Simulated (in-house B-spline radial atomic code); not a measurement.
**Po¹⁴⁺: two electrons outside a closed core**

Question: what is the low spectrum of Po¹⁴⁺ as two electrons over the core [Xe] 4f14?

The numbers are computed with an in-house B-spline radial atomic code, version 1 (configuration interaction of two valence electrons in the frozen-core Dirac-Hartree-Fock potential, then with screened core-valence correlation, Breit and QED (CI+MBPT), no-pair Dirac, B-spline basis), except any that are marked as measured or tabulated.

### 1 The atom as given

- element: polonium (Z = 84)
- charge: +14
- core: [Xe] 4f14
- nucleus: mass number 209, rms radius 5.563 fm

### 2 The run, and its levels

Settings:

```ini
basis_form = 3
Z = 84
core_configuration = [Xe] 4f14
rms_radius = 5.5628
mass_number = 209
speed_of_light = 137.035999084
box_radius = 5.625
lmax = 6
intervals = 59
virtual_cutoff = 14112.0
```

Launch:

```console
> python run_mb.py task.json out
```

The settings stand in task.json.

Results of the run (chosen fields of its result record, rounded):

```text
{
  "status": "converged",
  "ion": ["5d3/2", -11.21508591, -11.14136128],
  "complete_below [hartree]": -19.31893815,
  "lowest_core_excitation [hartree]": 2.68022,
  "mean_screening": {"0": -0.0135, "1": -0.16, "2": -0.0331, "3": -0.017, "4": -0.00804, "5": -0.0221, "6": -0.0184},
  "ci_size": 2746,
  "levels [hartree (two-electron valence energies)]": [
    {"J": 2, "odd": 0, "e": -21.5971283, "e_ci": -21.4320748, "match": 1.0, "conf": [["5d2", 0.999]], "term": "3F", "term_weight": 0.801, "jj": "3/2,3/2", "g": 0.74215},
    {"J": 0, "odd": 0, "e": -21.4724587, "e_ci": -21.3069897, "match": 1.0, "conf": [["5d2", 0.998], ["5f2", 0.00097]], "term": "3P", "term_weight": 0.814, "jj": "3/2,3/2"},
    {"J": 3, "odd": 0, "e": -21.4331583, "e_ci": -21.2709285, "match": 1.0, "conf": [["5d2", 0.999]], "term": "3F", "term_weight": 0.999, "jj": "3/2,5/2", "g": 1.0835},
    {"J": 2, "odd": 0, "e": -21.3696099, "e_ci": -21.2061351, "match": 1.0, "conf": [["5d2", 0.998]], "term": "3P", "term_weight": 0.482, "jj": "3/2,5/2", "g": 1.19},
    {"J": 4, "odd": 0, "e": -21.3580458, "e_ci": -21.1922586, "match": 0.999, "conf": [["5d2", 0.998]], "term": "3F", "term_weight": 0.509, "jj": "3/2,5/2", "g": 1.1275},
    {"J": 1, "odd": 0, "e": -21.3505049, "e_ci": -21.1851432, "match": 1.0, "conf": [["5d2", 0.998]], "term": "3P", "term_weight": 0.999, "jj": "3/2,5/2", "g": 1.5012},
    {"J": 4, "odd": 0, "e": -21.211338, "e_ci": -21.0472468, "match": 0.999, "conf": [["5d2", 0.998]], "term": "1G", "term_weight": 0.508, "jj": "5/2,5/2", "g": 1.1232},
    {"J": 2, "odd": 0, "e": -21.1752017, "e_ci": -21.015406, "match": 1.0, "conf": [["5d2", 0.998]], "term": "3P", "term_weight": 0.498, "jj": "5/2,5/2", "g": 1.2347},
    {"J": 0, "odd": 0, "e": -21.0140309, "e_ci": -20.8643978, "match": 1.0, "conf": [["5d2", 0.995], ["5f2", 0.00203]], "term": "1S", "term_weight": 0.813, "jj": "5/2,5/2"}
  ]
}
```

Wall time 3.5 min (1 thread, shared host).

Fields of a level: J, parity (odd), the two-electron energy e with all corrections and e_ci from plain CI (hartree), match between the two, leading configurations in the ion's orbitals, term and its weight, jj label, Landé g.

Levels above complete_below are not shown. The record's own labels can count the outer n one higher than the tables below, which number each series by energy.

### 3 The levels above the ground level

Levels in cm⁻¹ above the lowest (the lowest of the complete part); the outer n of a series is counted by energy.

```csv
level,purity,g,CI,CI+MBPT
5d2 3F2,0.80,0.742,0,0
5d2 3P0,0.81,-,27453,27362
5d2 3F3,1.00,1.083,35368,35987
5d2 3P2,0.48,1.190,49588,49934
5d2 3F4,0.51,1.127,52634,52473
5d2 3P1,1.00,1.501,54195,54128
5d2 1G4,0.51,1.123,84460,84671
5d2 3P2,0.50,1.235,91448,92602
5d2 1S0,0.81,-,124591,127975
```

### 4 Summary of results

| quantity | value |
| --- | --- |
| ground level | 5d2 3F2 |
| ionisation energy | 282.51 eV (plain CI 280.02 eV) |
| first excited level | 5d2 3P0 at 27362 cm⁻¹ |
| largest CI block | 2746 |
| tabulated theoretical ionisation energy | 281.00 ± 3 eV (NIST Atomic Spectra Database, ionization energies) |

In words: 5d2 3F2 lies lowest. Plain CI gives 280.02 eV for ionisation, the corrected calculation 282.51 eV. The lowest 9 levels have a mean term purity of 0.71, so spin-orbit mixing is strong and LS labels say little. The tabulated theoretical ionisation energy is 281.00 ± 3 eV, so the final value is off by +0.54 %, within the tabulated uncertainty.
